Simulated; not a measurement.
# K2AgSbI6: normal modes

This session takes K2AgSbI6 and sets out to relax the cell and get the zone-centre phonons.

Computed with an electronic-structure code (DFT PBEsol, scalar-relativistic, plane waves, PAW, unless a step's input says otherwise).

## (1) The structure to begin with

The structure is cubic, space group Fm-3m (No. 225). Conventional cell: a = 12.037 Å, b = 12.037 Å, c = 12.037 Å, α = 90.00°, β = 90.00°, γ = 90.00°. Around K (site symmetry -43m) lie 12 I at 4.26 Å. Ag (site symmetry m-3m) has 6 I at 2.99 Å as nearest neighbours. Sb (site symmetry m-3m) has 6 I at 3.03 Å as nearest neighbours. Around I (site symmetry 4mm) lie 1 Ag at 2.99 Å and 1 Sb at 3.03 Å and 4 K at 4.26 Å.

Coordinates:

```
CELL_PARAMETERS angstrom
0.00000 6.01864 6.01864
6.01864 0.00000 6.01864
6.01864 6.01864 0.00000
ATOMIC_POSITIONS crystal
K 0.75000 0.75000 0.75000
K 0.25000 0.25000 0.25000
Ag 0.50000 0.50000 0.50000
Sb 0.00000 0.00000 0.00000
I 0.74846 0.25154 0.25154
I 0.25154 0.25154 0.74846
I 0.25154 0.74846 0.74846
I 0.25154 0.74846 0.25154
I 0.74846 0.25154 0.74846
I 0.74846 0.74846 0.25154
```

The structure comes from the Materials Project (structure only).

## (2) Quick check of gap, pressure and forces

File input.yaml:

```yaml
crystal:
  lattice:
    - [0.0, 6.018643, 6.018643]
    - [6.018643, 0.0, 6.018643]
    - [6.018643, 6.018643, 0.0]
  atoms:
    - { symbol: K, position: [0.75, 0.75, 0.75] }
    - { symbol: K, position: [0.25, 0.25, 0.25] }
    - { symbol: Ag, position: [0.5, 0.5, 0.5] }
    - { symbol: Sb, position: [0.0, 0.0, 0.0] }
    - { symbol: I, position: [0.748463, 0.251537, 0.251537] }
    - { symbol: I, position: [0.251537, 0.251537, 0.748463] }
    - { symbol: I, position: [0.251537, 0.748463, 0.748463] }
    - { symbol: I, position: [0.251537, 0.748463, 0.251537] }
    - { symbol: I, position: [0.748463, 0.251537, 0.748463] }
    - { symbol: I, position: [0.748463, 0.748463, 0.251537] }
basis:
  ecutwfc: 420
kpoints:
  mp_grid: { grid: [4, 4, 4] }
hamiltonian:
  xc: pbesol
scf:
  occupations: { method: gaussian, width: 0.1 }
output:
  forces: true
  stress: true
  eigenvalues: true
```

The run is started by

```bash
$ dft run input.yaml --threads 2 --pin off --max-ram 5120MiB --backend cpu --events-out ev --progress --plain --runs-dir out
```

The log of the run (excerpt; [...] marks lines left out):

```text
Warning: RAYON_NUM_THREADS=2 ignored (pool sized by the plan → 2); use --threads N
[...]
Pseudopotentials: kind: paw
Pseudopotential: K, paw, valence charge 9, recommended cutoff 420 eV (normal), K.paw
Pseudopotential: Ag, paw, valence charge 19, recommended cutoff 420 eV (normal), Ag.paw
Pseudopotential: Sb, paw, valence charge 15, recommended cutoff 420 eV (normal), Sb.paw
Pseudopotential: I, paw, valence charge 17, recommended cutoff 420 eV (normal), I.paw
Functional definition: PBEsol
[...]
Crystal: 10 atoms, lattice volume = 436.039 Å³
Basis set: ecut = 420 eV, 8609 PW (Γ), exchange–correlation on 120×120×120 points (8 copies of the dense FFT grid, shifted against one another)
Bands: 93, of which v1, the nominal top of the filled ones, is band 77 counted from 1 (76 counted from 0)
Symmetry: 48 space group operations
Space group: Fm-3m (ITA 225), of the structure as read, at distance tolerance 7.6e-5 Å
k-points: 8 of 64
[...]
SCF iter   1: F=—  HF=-61563.099383 eV  |F-HF|=—  |Δ(HF+E_count)|=         —  Δρ=2.75e-3  dr2=3.22e-2  ethr=1.77e-3  ⟨swp⟩=9.4  Hψ=3246  notcnv=0  defer=20
[...]
SCF iter   8: F=-61563.093092 eV  HF=-61563.093092 eV  |F-HF|=5.29e-9  |Δ(HF+E_count)|=   8.54e-8  Δρ=1.96e-6  dr2=2.28e-8  ethr=6.49e-11  ⟨swp⟩=13.4  Hψ=3265  notcnv=0
[...]
SCF converged after 8 iterations
Free energy (F): -61563.093092 eV
[...]
E sigma→0 (E₀):  -61563.092853 eV
Entropy (-TS):   -0.000478 eV (-0.048 meV/atom)
Fermi energy:    4.502217 eV
[...]
--- Forces (eV/Å), atoms counted from 1 ---
  atom   1  K      0.00000000    -0.00000000     0.00000000
  atom   2  K     -0.00000000    -0.00000000     0.00000000
  atom   3  Ag     0.00000000    -0.00000000    -0.00000000
  atom   4  Sb     0.00000000     0.00000000    -0.00000000
  atom   5  I      0.03885559    -0.00000000     0.00000000
  atom   6  I      0.00000000     0.00000000     0.03885559
  atom   7  I     -0.03885559     0.00000000    -0.00000000
  atom   8  I      0.00000000     0.03885559    -0.00000000
[...]
--- Stress (GPa, compression-positive) ---
       -1.289071       0.000000       0.000000
        0.000000      -1.289071      -0.000000
       -0.000000       0.000000      -1.289071
  P = ⅓ Tr σ = -1.2891 GPa (-12.891 kbar)
--- Band table (eV; the first three rows and the last of 8) ---
[...]
```

Run time: 8.9 s. Hardware: 2 threads of Arm Neoverse V2, shared host; peak memory 0.94 GiB.

Read-out: pressure -1.3 GPa, largest force 0.04 eV/Å, gap on this mesh 0.32 eV. By this gap the next run takes a mesh of 6×6×6 and a smearing of 0.02 eV.

## (3) Relaxing cell and atoms

Edit input.yaml of step 2 so:

```diff
@@ -19,3 +19,3 @@
 kpoints:
-  mp_grid: { grid: [4, 4, 4] }
+  mp_grid: { grid: [6, 6, 6] }
 hamiltonian:
@@ -23,3 +23,3 @@
 scf:
-  occupations: { method: gaussian, width: 0.1 }
+  occupations: { method: gaussian, width: 0.02 }
 output:
@@ -28 +28,10 @@
   eigenvalues: true
+  write_density: true
+  write_potential: true
+  elf: true
+  volumetric_format: npy
+relax:
+  adjacent_minimum: "off"
+  f_tol: 0.005
+  max_steps: 80
+  cell: { stress_tol: 0.05 }
```

The run is started by

```bash
$ dft run input.yaml --threads 2 --pin off --max-ram 5120MiB --backend cpu --events-out ev --progress --plain --runs-dir out
```

The log of the run:

```text
Warning: RAYON_NUM_THREADS=2 ignored (pool sized by the plan → 2); use --threads N
Engine: dft, aarch64-unknown-linux-gnu
[... 6 set-up lines as earlier in the session ...]
  exchange = pbesol_x
  correlation = pbesol_c
Crystal: 10 atoms, lattice volume = 436.039 Å³
Basis set: ecut = 420 eV, 8609 PW (Γ), exchange–correlation on 120×120×120 points (8 copies of the dense FFT grid, shifted against one another)
Bands: 93, of which v1, the nominal top of the filled ones, is band 77 counted from 1 (76 counted from 0)
[... 2 set-up lines as earlier in the session ...]
k-points: 16 of 216
Non-local potential: K, projectors of the file, l = 0: 3, l = 1: 2, l = 2: 2
Non-local potential: Ag, projectors of the file, l = 0: 3, l = 1: 2, l = 2: 2, l = 3: 1
Non-local potential: Sb, projectors of the file, l = 0: 2, l = 1: 2, l = 2: 2, l = 3: 2
Non-local potential: I, projectors of the file, l = 0: 2, l = 1: 2, l = 2: 2, l = 3: 2
PAW form: soft (Blöchl's): semilocal exchange-correlation on the pseudo side does not see the compensation charge
PAW frozen core: K, regenerated for the run's functional, and the local potential with it (the file was generated under x = pbe(κ = 0.804, μ = 0.2195149727645171), c = pbe(β = 0.06672455060314922))
PAW frozen core: Ag, regenerated for the run's functional, and the local potential with it (the file was generated under x = pbe(κ = 0.804, μ = 0.2195149727645171), c = pbe(β = 0.06672455060314922))
PAW frozen core: Sb, regenerated for the run's functional, and the local potential with it (the file was generated under x = pbe(κ = 0.804, μ = 0.2195149727645171), c = pbe(β = 0.06672455060314922))
PAW frozen core: I, regenerated for the run's functional, and the local potential with it (the file was generated under x = pbe(κ = 0.804, μ = 0.2195149727645171), c = pbe(β = 0.06672455060314922))
PAW one-centre angular grid: K, 110 points (default); XC on 64 Gauss nodes
PAW one-centre angular grid: Ag, 590 points (default); XC on 64 Gauss nodes
PAW one-centre angular grid: Sb, 590 points (default); XC on 64 Gauss nodes
PAW one-centre angular grid: I, 590 points (default); XC on 64 Gauss nodes
Initial density: superposition of atomic densities (neutral atoms: chi_scale 0, normalization atom), corrected by the library's trained network
Initial wavefunctions: pseudopotential atomic-orbital guess
Functional: x = pbesol(κ = 0.804, μ = 0.12345679012345678), c = pbesol(β = 0.046)
SCF iter   1: F=—  HF=-61563.107095 eV  |F-HF|=—  |Δ(HF+E_count)|=         —  Δρ=2.82e-3  dr2=3.51e-2  ethr=1.77e-3  ⟨swp⟩=8.2  Hψ=6426  notcnv=0  defer=38
preconditioner: auto → Resta (q_TF=auto, 2.294 Å⁻¹)  ε∞=3.0  [insulator: Δε(μ)=0.281 eV  Ē_g=10.648 eV  σ=0.020 eV  W_gap=1.00  n_scr=88 (ndim 8)  ℏωp=15.1 eV  f_vac=0.221  D(μ)=0.00/eV (n_scr^D=0)  ε∞_Penn≈3.0]
SCF iter   2: F=—  HF=-61563.099263 eV  |F-HF|=—  |Δ(HF+E_count)|=   7.83e-3  Δρ=1.08e-3  dr2=5.31e-3  ethr=2.28e-5  ⟨swp⟩=2.9  Hψ=3114  notcnv=0  defer=165
SCF iter   3: F=—  HF=-61563.099431 eV  |F-HF|=—  |Δ(HF+E_count)|=   1.68e-4  Δρ=4.96e-4  dr2=1.28e-3  ethr=3.45e-6  ⟨swp⟩=2.0  Hψ=1772  notcnv=0  defer=165
SCF iter   4: F=—  HF=-61563.099788 eV  |F-HF|=—  |Δ(HF+E_count)|=   3.57e-4  Δρ=1.36e-4  dr2=1.49e-4  ethr=8.30e-7  ⟨swp⟩=2.0  Hψ=1819  notcnv=0  defer=165
SCF iter   5: F=—  HF=-61563.099873 eV  |F-HF|=—  |Δ(HF+E_count)|=   8.51e-5  Δρ=3.97e-5  dr2=2.28e-5  ethr=9.70e-8  ⟨swp⟩=2.0  Hψ=1896  notcnv=0  defer=165
SCF iter   6: F=—  HF=-61563.100113 eV  |F-HF|=—  |Δ(HF+E_count)|=   2.40e-4  Δρ=1.94e-5  dr2=3.56e-6  ethr=1.48e-8  ⟨swp⟩=2.0  Hψ=1898  notcnv=0  defer=165
SCF iter   7: F=—  HF=-61563.100113 eV  |F-HF|=—  |Δ(HF+E_count)|=   4.51e-8  Δρ=5.69e-6  dr2=2.90e-7  ethr=2.31e-9  ⟨swp⟩=2.0  Hψ=1891  notcnv=0  defer=165
SCF iter   8: F=-61563.100113 eV  HF=-61563.100113 eV  |F-HF|=5.49e-9  |Δ(HF+E_count)|=   7.76e-8  Δρ=1.59e-6  dr2=1.77e-8  ethr=6.49e-11  ⟨swp⟩=22.4  Hψ=13129  notcnv=0
SCF 1 converged in 8 iterations: F = -61563.100113 eV  dr2 = 1.77e-8
relax step   1: F+E_penalty+E_count = -61563.10011339 eV  Δ(F+E_penalty+E_count) = +0.000e0 eV  max|allowed force component| = 4.387e-2 eV/Å  Δτ_max = 0.0000 Å  P = -1.299 GPa  Ω = 436.039 Å³  (8 SCF iters, dr2 threshold 1.00e-7 eV, accepted)
[... 13 lines left out ...]
relax step   2: F+E_penalty+E_count = -61563.20243428 eV  Δ(F+E_penalty+E_count) = -1.023e-1 eV  max|allowed force component| = 8.346e-2 eV/Å  Δτ_max = 0.0051 Å  P = -0.638 GPa  Ω = 419.936 Å³  energy of the carried Pulay correction = +1.687e-3 eV  (6 SCF iters, dr2 threshold 1.00e-6 eV, accepted)
[... 12 lines left out ...]
relax step   3: F+E_penalty+E_count = -61563.22078570 eV  Δ(F+E_penalty+E_count) = -1.835e-2 eV  max|allowed force component| = 1.996e-1 eV/Å  Δτ_max = 0.0426 Å  P = +0.156 GPa  Ω = 402.729 Å³  energy of the carried Pulay correction = +3.561e-3 eV  (7 SCF iters, dr2 threshold 1.00e-6 eV, accepted)
[... 11 lines left out ...]
relax step   4: F+E_penalty+E_count = -61563.23607283 eV  Δ(F+E_penalty+E_count) = -1.529e-2 eV  max|allowed force component| = 3.100e-2 eV/Å  Δτ_max = 0.0285 Å  P = +0.013 GPa  Ω = 406.464 Å³  energy of the carried Pulay correction = +3.147e-3 eV  (6 SCF iters, dr2 threshold 1.00e-6 eV, accepted)
[... 9 lines left out ...]
relax step   5: F+E_penalty+E_count = -61563.23640441 eV  Δ(F+E_penalty+E_count) = -3.316e-4 eV  max|allowed force component| = 1.151e-3 eV/Å  Δτ_max = 0.0038 Å  P = -0.002 GPa  Ω = 406.496 Å³  energy of the carried Pulay correction = +3.144e-3 eV  (5 SCF iters, dr2 threshold 6.01e-8 eV, accepted)
[... 10 lines left out ...]
relax step   6: F+E_penalty+E_count = -61563.23301280 eV  Δ(F+E_penalty+E_count) = +3.392e-3 eV  max|allowed force component| = 1.102e-3 eV/Å  Δτ_max = 0.0000 Å  P = -0.001 GPa  Ω = 406.496 Å³  stress off target by 7.77e-4 GPa  SCF on the basis re-selected at this cell (its energy is not comparable with the rows above)  (6 SCF iters)
basis re-selected at this cell: Δ(F+E_penalty+E_count) = +3.392e-3 eV, ΔP = +0.002 GPa vs the last step (what re-selecting the basis moved, of the pressure what is left beyond the Pulay correction that the steps carried, after the strain that the cell walked since its last selection, with what the two solves' SCF thresholds leave and, on support functions, any second-order correction that the steps lacked; it is no measure of the basis error at this ecutwfc). This SCF's stress stands 7.77e-4 GPa from its target on what of the cell is left free (relax.cell.stress_tol is 5.00e-2 GPa) and its largest allowed force component is 1.10e-3 eV/Å (relax.f_tol is 5.00e-3 eV/Å): within both
SCF converged after 6 iterations
Free energy (F): -61563.233013 eV
Harris-Foulkes:  -61563.233013 eV  (|F-HF|=1.46e-11)
Internal energy: -61563.233013 eV  (E = F + TS)
E sigma→0 (E₀):  -61563.233013 eV
Fermi energy:    5.354207 eV
--- Per-component energies (eV) ---
  E_band       = -3253.590038
  E_kinetic    = 2375.843583
  E_local      = -21085.630049  (includes V_loc(G=0)·N_el)
  E_nonlocal   = -58.684469
  E_hartree    = 10202.464044
  E_xc         = -1348.868542
  E_vxc        = -1425.625682  (∫ρ·V_xc dr)
  E_paw        = -38276.572794  (= ΣΔE_a)
  E_vpaw       = -3464.421744  (= ΣTr[D̂ρ^β])
  E_aug_tail   = 0.000357  (compensation charges beyond the density's cutoff)
  E_ewald      = -13375.128361
  E_core_change = 3.343219  (= ΣΔE_core)
  E_smearing   = -0.000000  (= −TS)
  E_closure    = 0.000000  (closes the sum)
  Σ components = -61563.233013   (vs F -61563.233013, Δ=0.00e0)
--- Forces (eV/Å), atoms counted from 1 ---
  atom   1  K      0.00000000     0.00000000     0.00000000
  atom   2  K     -0.00000000    -0.00000000    -0.00000000
  atom   3  Ag     0.00000000    -0.00000000     0.00000000
  atom   4  Sb     0.00000000    -0.00000000     0.00000000
  atom   5  I     -0.00110209     0.00000000     0.00000000
  atom   6  I      0.00000000     0.00000000    -0.00110209
  atom   7  I      0.00110209    -0.00000000     0.00000000
  atom   8  I      0.00000000    -0.00110209    -0.00000000
  atom   9  I     -0.00000000     0.00110209     0.00000000
  atom  10  I     -0.00000000    -0.00000000     0.00110209
  max |Σ_I F_I| component: 3.54e-18 eV/Å
--- Stress (GPa, compression-positive) ---
       -0.000777      -0.000000      -0.000000
       -0.000000      -0.000777      -0.000000
       -0.000000      -0.000000      -0.000777
  P = ⅓ Tr σ = -0.0008 GPa (-0.008 kbar)
--- Band table (eV; the first three rows and the last of 16) ---
  k-point 0: bands = ["-86.0019", "-49.5351", "-49.5351", "-49.5351", "-39.4116", "-39.4111", "-39.4111", "-39.4110", "-39.4110", "-39.4110", "-39.3610", "-39.3610", "-39.3610", "-39.3605", "-39.3605", "-39.3605", "-39.3603", "-39.3603", "-39.3603", "-39.3598", "-39.3598", "-39.3598", "-39.2232", "-39.2230", "-39.2230", "-39.2230", "-39.2229", "-39.2229", "-39.2223", "-39.2223", "-39.2222", "-39.2222", "-39.2222", "-39.2218", "-25.2020", "-25.2019", "-24.3294", "-24.3294", "-24.3199", "-24.3199", "-24.3199", "-8.7251", "-8.7251", "-8.7251", "-8.7225", "-8.7225", "-8.7225", "-7.9124", "-7.0767", "-7.0767", "-7.0767", "-6.8283", "-6.8283", "-4.0979", "0.7038", "0.7038", "0.7038", "0.7800", "0.7800", "1.1206", "1.1206", "1.1206", "1.9533", "2.5538", "2.5538", "2.5538", "3.5638", "3.5638", "3.5638", "3.7029", "3.7029", "3.7029", "4.3733", "4.3733", "4.3733", "4.4692", "4.4692", "6.6249", "6.6249", "6.6249", "7.6519", "8.1636", "9.4145", "9.4145", "9.5879", "9.7592", "9.7592", "9.7592", "10.5233", "10.5233", "10.5233", "11.9661", "11.9661"]
[... 3 lines left out ...]
--- Relaxed structure (5 steps of the walk, 5 accepted, 1 SCFs on fresh bases) ---
  F+E_penalty+E_count = -61563.23301280 eV   max|allowed force component| = 1.102e-3 eV/Å   (the final SCF, on the basis selected at the relaxed cell)
  cell:  # Å, volume = 406.4963 Å³
    - [-5.3481501658523726e-34, 5.879524576018477, 5.879524576018477]
    - [5.879524576018477, 1.159197128584982e-33, 5.879524576018477]
    - [5.879524576018477, 5.879524576018477, 6.7533583232870065e-34]
  atoms:
    - { symbol: K, position: [0.75, 0.75, 0.75] }
    - { symbol: K, position: [0.25, 0.25, 0.25] }
    - { symbol: Ag, position: [0.5, 0.5, 0.5] }
    - { symbol: Sb, position: [-1.0087875565835755e-19, -1.58523758891704e-19, 1.4411250808336745e-20] }
    - { symbol: I, position: [0.746551389516396, 0.253448610483604, 0.253448610483604] }
    - { symbol: I, position: [0.253448610483604, 0.253448610483604, 0.746551389516396] }
    - { symbol: I, position: [0.2534486104836039, 0.7465513895163961, 0.7465513895163962] }
    - { symbol: I, position: [0.253448610483604, 0.746551389516396, 0.253448610483604] }
    - { symbol: I, position: [0.7465513895163961, 0.2534486104836039, 0.7465513895163962] }
    - { symbol: I, position: [0.7465513895163961, 0.7465513895163961, 0.2534486104836039] }
```

It took 2.4 min on 2 threads of Arm Neoverse V2, shared host; peak memory 1.1 GiB.

The steps of the relaxation:

```
step  E - E(step 1) (eV/cell)  largest force component (eV/Å)  pressure (GPa)  volume (Å³)
   1                   0.0000                          0.0439           -1.30       436.04
   2                  -0.1023                          0.0835           -0.64       419.94
   3                  -0.1207                          0.1996            0.16       402.73
   4                  -0.1360                          0.0310            0.01       406.46
   5                  -0.1363                          0.0012            0.00       406.50
   6                  -0.1329                          0.0011            0.00       406.50
```

Step 1 is the start. Step 6 repeats the geometry before it on a plane-wave basis chosen anew for that cell, so its energy need not be comparable with the rows above.

Lengths and angles in the start's conventional setting:

|  | before | after | change |
| --- | --- | --- | --- |
| a (Å) | 12.037 | 11.759 | -2.3 % |
| b (Å) | 12.037 | 11.759 | -2.3 % |
| c (Å) | 12.037 | 11.759 | -2.3 % |
| volume (Å³/atom) | 43.60 | 40.65 | -6.8 % |
| shortest distance (Å) | 2.991 | 2.899 | -3.1 % |
| space group (0.01 Å) | Fm-3m | Fm-3m | same |

The run keeps the 48 symmetry operations of the start, so it could not have lowered the symmetry.

The maps below are laid out on this run's own conventional cell (a, b, c = 11.759, 11.759, 11.759 Å).

Density in a lattice plane of the grid's cell (edges 11.76 and 11.76 Å, at 0.000 of the third edge), which holds Ag and Sb and I.

Values in e/Å³, 12 rows by 12 columns:
```
 0.58  0.16  0.21  0.74  0.24  0.14  0.70  0.14  0.23  0.74  0.21  0.17
 0.67  0.21  0.03  0.04  0.03  0.24  0.79  0.23  0.03  0.04  0.03  0.21
18.97  0.74  0.04  0.01  0.04  0.74 18.97  0.74  0.04  0.01  0.04  0.74
 0.79  0.24  0.03  0.04  0.03  0.21  0.67  0.21  0.03  0.04  0.03  0.23
 0.70  0.14  0.24  0.74  0.21  0.16  0.58  0.17  0.21  0.74  0.23  0.14
21.11  0.70  0.79 18.97  0.67  0.58 23.00  0.58  0.67 18.97  0.79  0.70
 0.70  0.14  0.23  0.74  0.21  0.17  0.58  0.16  0.21  0.74  0.24  0.14
 0.79  0.23  0.03  0.04  0.03  0.21  0.67  0.21  0.03  0.04  0.03  0.24
18.97  0.74  0.04  0.01  0.04  0.74 18.97  0.74  0.04  0.01  0.04  0.74
 0.67  0.21  0.03  0.04  0.03  0.23  0.79  0.24  0.03  0.04  0.03  0.21
 0.58  0.17  0.21  0.74  0.23  0.14  0.70  0.14  0.24  0.74  0.21  0.16
23.00  0.58  0.67 18.97  0.79  0.70 21.11  0.70  0.79 18.97  0.67  0.58
```
Columns run along the first of these edges and rows up along the second, over one cell in 12 and 12 even steps from the bottom left corner. Atoms in the plane (fractional): Ag at (0.00, 0.50), Ag at (0.50, 0.00), Sb at (0.00, 0.00), Sb at (0.50, 0.50), I at (0.25, 0.00), I at (0.75, 0.50), I at (0.00, 0.25), I at (0.50, 0.75), I at (0.25, 0.50), I at (0.75, 0.00), I at (0.00, 0.75), I at (0.50, 0.25).

ELF in the same plane.

Ten even steps from ' ' (0.00) to '@' (0.87):
```
..--====##**++**##--::++**++::--##**++**##====--
====::..++%%%%%%**..............**%%%%%%++..::==
##**==..  ==**==  ..++##**##++..  ==**==  ..++**
++**%%**..      ..##%%**==**%%##..      ..**%%**
##--##%%--      --%%##--##--##%%--      --%%##--
==**%%##..      ..**%%**++**%%**..      ..##%%**
**##++..  ==**==  ..==**##**++..  ==**==  ..++##
........**%%%%%%++..::======::..++%%%%%%**......
**++::--##**++**##====--..--====##**++**##--::++
@@##::--**--##==**++==      ==++**==##--**--::##
**++::--##**++**##====--..--====##**++**##--::++
........**%%%%%%++..::======::..++%%%%%%**......
**##++..  ==**==  ..++**##**==..  ==**==  ..++##
==**%%##..      ..**%%**++**%%**..      ..##%%**
##--##%%--      --%%##--##--##%%--      --%%##--
++**%%**..      ..##%%**==**%%##..      ..**%%**
##**++..  ==**==  ..++##**##++..  ==**==  ..==**
====::..++%%%%%%**..............**%%%%%%++..::==
..--====##**++**##--::++**++::--##**++**##====--
    ==++**==##--**--::##@@##::--**--##==**++==  
```
Columns run along the first of these edges and rows up along the second, over one cell in 24 and 20 even steps from the bottom left corner. Atoms in the plane (fractional): Ag at (0.00, 0.50), Ag at (0.50, 0.00), Sb at (0.00, 0.00), Sb at (0.50, 0.50), I at (0.25, 0.00), I at (0.75, 0.50), I at (0.00, 0.25), I at (0.50, 0.75), I at (0.25, 0.50), I at (0.75, 0.00), I at (0.00, 0.75), I at (0.50, 0.25).

Both are smooth fields of the valence electrons: close to the nuclei they are not physical.

Outside the cores ELF peaks at 0.82 beside I, off the lines to its neighbours, 1.4 Å from I; 0.62 on the I–Sb line, 1.2 Å from I.

(Part 1 of 2 ends here.)
